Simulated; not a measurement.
# InPt3: response to strain, part 2 of 2

Aim: deform InPt3 (equal xx and yy strain of +1 %) and compute stress, forces and field gradients with LAPW, PAW and all-electron datasets made for the crystal.

DFT PBEsol; a database cell (COD). «Crystal datasets» are all-electron PAW datasets made for this crystal.

**5. All-electron PAW on datasets made for the crystal**

The input, input.yaml:

```yaml
crystal:
  lattice:
    - [4.02788, 0.0, 0.0]
    - [0.0, 4.02788, 0.0]
    - [0.0, 0.0, 3.988]
  atoms:
    - { symbol: In, position: [0.0, 0.0, 0.0] }
    - { symbol: Pt, position: [0.5, 0.5, 0.0] }
    - { symbol: Pt, position: [0.0, 0.5, 0.5] }
    - { symbol: Pt, position: [0.5, 0.0, 0.5] }
kpoints:
  mp_grid: { grid: [10, 10, 10] }
scf:
  occupations: { method: fermi_dirac, width: 0.05 }
hamiltonian:
  xc: pbesol
  pseudopotentials: { kind: all_electron, datasets: crystal }
output:
  forces: true
  stress: true
  eigenvalues: true
  efg: { contact_densities: true }
```

The run is started by

```sh
> dft run input.yaml --threads 1 --pin off --max-ram 4096MiB --backend cpu --events-out ev --progress --plain --runs-dir out
```

What it wrote:

```text
hamiltonian.pseudopotentials.datasets: crystal makes datasets for this crystal and solves the spheres of its atoms anew in each pass: cutoff 260.0 eV, the density's 1040.0 eV; for an error of 0.50 meV an atom under PBE, 2.0 meV for the cell; an energy difference from a run of another recipe may be off by several times the error for the cell, under r2SCAN by more, where some 0.1 meV an atom stays at smaller errors; In in spheres of 1.376 Å, 13 of its electrons in bands, 8 on its site; Pt in spheres of 1.376 Å, 10 of its electrons in bands, 8 on its site; only band paths and densities of states list, in semicore columns, the levels of the semicore shells that are solved separately: 4s of In, 4p of In, 5s of Pt, 5p of Pt
band count auto-derived: 28 (N_el = 43.0; filled up to band 22; 26 by the electrons, moments and atoms)
In, Pt: output.efg is read without spin–orbit coupling, which moves field gradients at and beside such atoms by some per cent and up to a factor of two; PAW files take it under magnetization.noncollinear and magnetization.spin_orbit
Engine: dft
Pseudopotentials: kind: all_electron
Pseudopotential: In, paw, valence charge 21, recommended cutoff 260 eV (normal), Koelling and Harmon's equation, gaussian nucleus
Pseudopotential: Pt, paw, valence charge 18, recommended cutoff 260 eV (normal), Koelling and Harmon's equation, gaussian nucleus
Functional definition: PBEsol
  exchange = pbesol_x
  correlation = pbesol_c
Crystal: 4 atoms, lattice volume = 64.701 Å³
Basis set: ecut = 260 eV, 619 PW (Γ), exchange–correlation on 48×48×48 points (8 copies of the dense FFT grid, shifted against one another)
Bands: 28, of which v1, the nominal top of the filled ones, is band 22 counted from 1 (21 counted from 0)
Symmetry: 16 space group operations
Space group: P4/mmm (ITA 123), of the structure as read, at distance tolerance 4.0e-5 Å
k-points: 126 of 1000
Non-local potential: In, projectors of the file, l = 0: 1, l = 1: 1, l = 2: 2
Non-local potential: Pt, projectors of the file, l = 0: 1, l = 1: 1, l = 2: 2
PAW form: soft (Blöchl's): semilocal exchange-correlation on the pseudo side does not see the compensation charge
PAW one-centre angular grid: In, 590 points (default); XC on its mesh's 1869 points in the sphere
PAW one-centre angular grid: Pt, 590 points (default); XC on its mesh's 1817 points in the sphere
Initial density: superposition of atomic densities (neutral atoms: chi_scale 0, normalization atom)
Initial wavefunctions: pseudopotential atomic-orbital guess
Functional: x = pbesol(κ = 0.804, μ = 0.12345679012345678), c = pbesol(β = 0.046)
iter 1 solved again at ethr=1.46e-2 eV; its pass at ethr=1.00e-1 eV (dr2=6.29e0 eV) is discarded
SCF iter   1: F=—  HF=-1662430.898615 eV  |F-HF|=—  |Δ(HF+E_count)|=         —  Δρ=9.97e-2  dr2=6.50e0  ethr=1.46e-2  ⟨swp⟩=2.1  Hψ=18023  notcnv=0
preconditioner: auto → Kerker (q_TF=auto, 2.549 Å⁻¹)  [metal: Δε(μ)=0.028 eV  Ē_g=10.498 eV  σ=0.050 eV  W_gap=0.14  n_scr=18 (ndim 8)  ℏωp=30.3 eV  f_vac=0.000  D(μ)=2.57/eV (n_scr^D=18)]
SCF iter   2: F=—  HF=-1662430.013091 eV  |F-HF|=—  |Δ(HF+E_count)|=   8.86e-1  Δρ=5.32e-2  dr2=1.88e0  ethr=1.46e-2  ⟨swp⟩=2.0  Hψ=7056  notcnv=0
SCF iter   3: F=—  HF=-1662429.401414 eV  |F-HF|=—  |Δ(HF+E_count)|=   6.12e-1  Δρ=1.73e-2  dr2=2.22e-1  ethr=4.38e-3  ⟨swp⟩=3.0  Hψ=8758  notcnv=0  defer=2
SCF iter   4: F=—  HF=-1662429.496676 eV  |F-HF|=—  |Δ(HF+E_count)|=   9.53e-2  Δρ=4.99e-3  dr2=2.43e-2  ethr=5.16e-4  ⟨swp⟩=3.1  Hψ=9239  notcnv=0  defer=3
iter 5 solved again at ethr=4.54e-6 eV; its pass at ethr=5.66e-5 eV (dr2=1.95e-3 eV) is discarded
SCF iter   5: F=—  HF=-1662429.498385 eV  |F-HF|=—  |Δ(HF+E_count)|=   1.71e-3  Δρ=1.16e-3  dr2=1.95e-3  ethr=4.54e-6  ⟨swp⟩=2.0  Hψ=14666  notcnv=0  defer=2
SCF iter   6: F=—  HF=-1662429.497965 eV  |F-HF|=—  |Δ(HF+E_count)|=   4.19e-4  Δρ=5.06e-4  dr2=2.30e-4  ethr=4.54e-6  ⟨swp⟩=3.0  Hψ=7002  notcnv=0
SCF iter   7: F=—  HF=-1662429.497982 eV  |F-HF|=—  |Δ(HF+E_count)|=   1.70e-5  Δρ=2.19e-4  dr2=8.00e-5  ethr=5.35e-7  ⟨swp⟩=3.0  Hψ=6652  notcnv=0
SCF iter   8: F=—  HF=-1662429.497907 eV  |F-HF|=—  |Δ(HF+E_count)|=   7.48e-5  Δρ=5.71e-5  dr2=1.82e-6  ethr=1.86e-7  ⟨swp⟩=3.0  Hψ=7643  notcnv=0
SCF iter   9: F=—  HF=-1662429.497907 eV  |F-HF|=—  |Δ(HF+E_count)|=   6.46e-7  Δρ=1.19e-5  dr2=1.46e-7  ethr=4.23e-9  ⟨swp⟩=3.0  Hψ=7042  notcnv=0
SCF iter  10: F=-1662429.497907 eV  HF=-1662429.497907 eV  |F-HF|=6.52e-9  |Δ(HF+E_count)|=   2.00e-8  Δρ=4.71e-6  dr2=1.84e-8  ethr=3.41e-10  ⟨swp⟩=3.0  Hψ=6784  notcnv=0
SCF 1 converged in 10 iterations: F = -1662429.497944 eV  dr2 = 1.84e-8
  Residual-converged pass: ⟨swp⟩=3.0  Hψ=7388  notcnv=0  max |occ|·‖R‖ = 6.6e-6 eV (tolerance 6.7e-6 eV)  dr2=1.83e-8  dr2_onsite=1.35e-8  max |Δocc| = 1.1e-9
SCF converged after 10 iterations
Free energy (F): -1662429.497944 eV
Harris-Foulkes:  -1662429.497944 eV  (|F-HF|=6.52e-9)
Internal energy: -1662429.473830 eV  (E = F + TS)
E sigma→0 (E₀):  -1662429.485887 eV
Entropy (-TS):   -0.024115 eV (-6.029 meV/atom)
Past the cutoff: the bands carry plane waves up to 1.75 times it, of which those up to 1.5 times it add -0.000506 eV an atom, each by itself; the spheres take 0.000512 eV an atom off the energy for waves past 1.75 times it
By the cutoff:   a pressure is off by up to 0.011 GPa (1.2 times the spheres' own share and the shells' term, over an atom's volume, and 0.004 GPa: a bound that held against runs at twice the plane waves)
Past the cutoffs: a stress includes 0.0037 GPa for waves and charges beyond them, in addition to the slope of what the spheres take
In the spheres:  the bands' charges fall short by 2.2e-6 e at most (sound up to 1e-3), those of shells solved beside the bands by 5.0e-7 e (sound up to 5e-4)
Fermi energy:    25.406295 eV
--- Per-component energies (eV) ---
  The terms above E_closure are by the made datasets' own strengths, without shells solved beside the bands.
--- Forces (eV/Å), atoms counted from 1 ---
  atom   1  In    -0.00000000    -0.00000000     0.00000000
  atom   2  Pt     0.00000000     0.00000000     0.00000000
  atom   3  Pt     0.00000000     0.00000000     0.00000000
  atom   4  Pt     0.00000000    -0.00000000     0.00000000
  max |Σ_I F_I| component: 1.01e-28 eV/Å
--- Stress (GPa, compression-positive) ---
       -3.894700       0.000000       0.000000
        0.000000      -3.894700       0.000000
        0.000000       0.000000      -2.815149
  P = ⅓ Tr σ = -3.5348 GPa (-35.348 kbar)
  It holds what live shells' own plane waves past their cutoff add
--- PAW observables at the nuclei: V_zz in 10²¹ V/m², potentials from the cell's mean, atoms counted from 1 ---
  atom   1  In V_zz =    -0.077668   η = 0.0000   by run symmetry: allowed
            electrostatic potential = -7950.708627 V   contact ρ = 1131257.828988 e/Å³
  atom   2  Pt V_zz =    -9.323516   η = 0.0000   by run symmetry: allowed
            electrostatic potential = -16123.284451 V   contact ρ = 12062152.741260 e/Å³
  atom   3  Pt V_zz =    -9.238947   η = 0.0948   by run symmetry: allowed
            electrostatic potential = -16123.269156 V   contact ρ = 12062152.982043 e/Å³
  atom   4  Pt V_zz =    -9.238947   η = 0.0948   by run symmetry: allowed
            electrostatic potential = -16123.269156 V   contact ρ = 12062152.981964 e/Å³
--- Band table (eV; the first three rows and the last of 126) ---
  k-point 0: bands = ["11.1643", "11.1678", "11.2223", "11.2223", "11.2302", "14.9744", "18.8875", "20.3443", "20.3443", "20.3530", "20.5075", "20.5442", "23.4207", "23.4207", "23.4593", "24.5676", "24.6530", "25.4331", "25.6777", "25.6777", "25.8463", "25.8484", "25.9298", "25.9298", "30.9375"]
  k-point 1: bands = ["11.1743", "11.1780", "11.2280", "11.2280", "11.2318", "15.0947", "18.9639", "20.3722", "20.3878", "20.3878", "20.4776", "20.5974", "23.2380", "23.2380", "23.4138", "24.4930", "24.5618", "25.1530", "25.1530", "25.3295", "25.3537", "25.8488", "26.6445", "26.6445", "30.9587"]
  k-point 2: bands = ["11.1912", "11.2140", "11.2360", "11.2429", "11.2429", "15.4516", "19.1659", "20.2527", "20.4250", "20.5088", "20.5088", "20.8602", "22.8540", "22.8540", "23.2930", "23.9100", "24.5300", "24.5681", "24.5847", "24.5847", "25.0412", "25.8497", "27.6759", "27.6759", "30.4502"]
  k-point 125: bands = ["11.1627", "11.1627", "11.1722", "11.3589", "11.3661", "17.6778", "19.7032", "19.7032", "19.7164", "21.8717", "21.9417", "21.9417", "23.3921", "23.3921", "23.3942", "23.4206", "23.4557", "23.4557", "23.9003", "23.9621", "25.1086", "25.4683", "25.4683", "25.5119", "28.5021"]
```

Run time: 32 s. Hardware: 1 thread of Intel Xeon 6975P-C (Granite Rapids), shared host; peak memory 1.2 GiB.

Result: pressure -3.53 GPa; no gap; Vzz In1 -0.08 (η = 0.00), Pt2 -9.32 (η = 0.00), Pt3 -9.24 (η = 0.09) (10²¹ V/m²).

**6. Side by side**

Stress (GPa, compression positive):

| method | xx | yy | zz | yz | xz | xy |
| --- | --- | --- | --- | --- | --- | --- |
| LAPW | -3.90 | -3.90 | -2.82 | 0.00 | 0.00 | 0.00 |
| PAW | -3.89 | -3.89 | -2.81 | 0.00 | 0.00 | 0.00 |
| crystal datasets | -3.89 | -3.89 | -2.82 | 0.00 | 0.00 | 0.00 |

```
          method  pressure (GPa)  Vzz In1 (10²¹ V/m²)  Vzz Pt2 (10²¹ V/m²)  Vzz Pt3 (10²¹ V/m²)  SCF cycles, by the record's count
            LAPW           -3.54                    –                    –                    –                                 12
             PAW           -3.53                -0.08                -9.05                -8.97                                  7
crystal datasets           -3.53                -0.08                -9.32                -9.24                                 10
```

**7. Outcome**

The summary covers parts 1 to 2.

```
                                 quantity                                              value
                                 pressure  LAPW -3.54, PAW -3.53, crystal datasets -3.53 GPa
largest shear or deviatoric stress (LAPW)                                           0.72 GPa
```

In words: The largest part of the stress beyond the pressure is 0.72 GPa in size, in the zz component; the atoms are carried along and not relaxed. No run of the undeformed cell stands beside it, so pressure and stress hold what the given cell had before the change, as far as its symmetry allows. PAW: stress within 0.01 GPa of LAPW. Crystal datasets: stress within 0.01 GPa of LAPW. Spin-orbit coupling is left out, though the cell holds Pt; in elements this heavy it can shift bands and gaps by tenths of an eV.
